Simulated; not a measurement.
TiO2: band structure with LDA

TiO2:

```
Ti O
1.0
     2.96826    0.00000    0.00000
     0.00021    4.70761    0.00000
     1.48357    0.24235    7.08346
Ti O
3 6
Direct
  0.00337 0.00039 0.00070
  0.34464 0.48026 0.31696
  0.66171 0.52047 0.68450
  0.44004 0.18544 0.12854
  0.77793 0.29773 0.45188
  0.10124 0.30895 0.80624
  0.90650 0.69184 0.19517
  0.22941 0.70301 0.54951
  0.56803 0.81530 0.87283
```

The cell comes from a database or a generator and needn't be the stable form of this composition.

* Program: an electronic-structure code
* Task: band structure
* Functional: LDA
* Potentials or basis: built-in PAW
* Cutoff: 420 eV (not typed: the program's choice for these potentials)
* k mesh: 9 × 6 × 4
* Occupations: fermi-dirac, width 0.05 eV
* Spin: no spin polarisation
* Path: [["X", "G", "Y"], ["L", "G", "Z"], ["N", "G", "M"], ["R", "G"]]
* Points for each segment of the path: 10

```yaml
Pressure: -8.7 GPa
Largest_force: 0.507 eV/Å
Band_gap_on_the_k_mesh: 2.19 eV, indirect (least direct gap 2.24 eV)
Band_gap_along_the_path: 2.18 eV, indirect (least direct gap 2.23 eV)
```

Forces in eV/Å, atoms in the order of the input:
```
Ti  -0.002 -0.002  0.002
Ti   0.001 -0.029  0.219
Ti   0.000  0.032 -0.223
O   -0.001 -0.077 -0.077
O    0.009  0.496 -0.095
O   -0.002  0.058 -0.042
O    0.001 -0.059  0.041
O   -0.004 -0.497  0.096
O   -0.004  0.077  0.077
```

Stress tensor (GPa, compression positive):
```
-10.58  -0.02   0.01
 -0.02  -7.06  -0.26
  0.01  -0.26  -8.51
```

Levels at the corners of the path, in eV from the valence-band top:
```csv
point,band 34,band 35,band 36,band 37,band 38,band 39
X,-0.85,-0.29,-0.16,2.32,2.58,2.75
Γ,-0.37,-0.28,-0.06,2.18,2.59,2.71
Y,-0.94,-0.87,-0.77,2.26,2.62,2.71
L,-0.74,-0.71,-0.28,2.25,2.50,2.60
Γ,-0.37,-0.28,-0.06,2.18,2.59,2.71
Z,-0.76,-0.68,-0.58,2.33,2.47,2.92
N,-0.76,-0.68,-0.58,2.34,2.47,2.92
Γ,-0.37,-0.28,-0.06,2.18,2.59,2.71
M,-1.32,-1.18,-1.06,2.46,2.55,3.17
R,-1.31,-1.18,-1.06,2.46,2.54,3.17
Γ,-0.37,-0.28,-0.06,2.18,2.59,2.71
```

Run time: 27 s on 4 threads of Arm Neoverse V1, with other jobs on the host, peak memory 0.78 GiB.

Caveat: the pressure holds a Pulay correction of +1.0 GPa for the finite cutoff; the PAW data sets come from PBE, with cores solved anew for the run's functional, which leaves a small shift of forces and pressure.
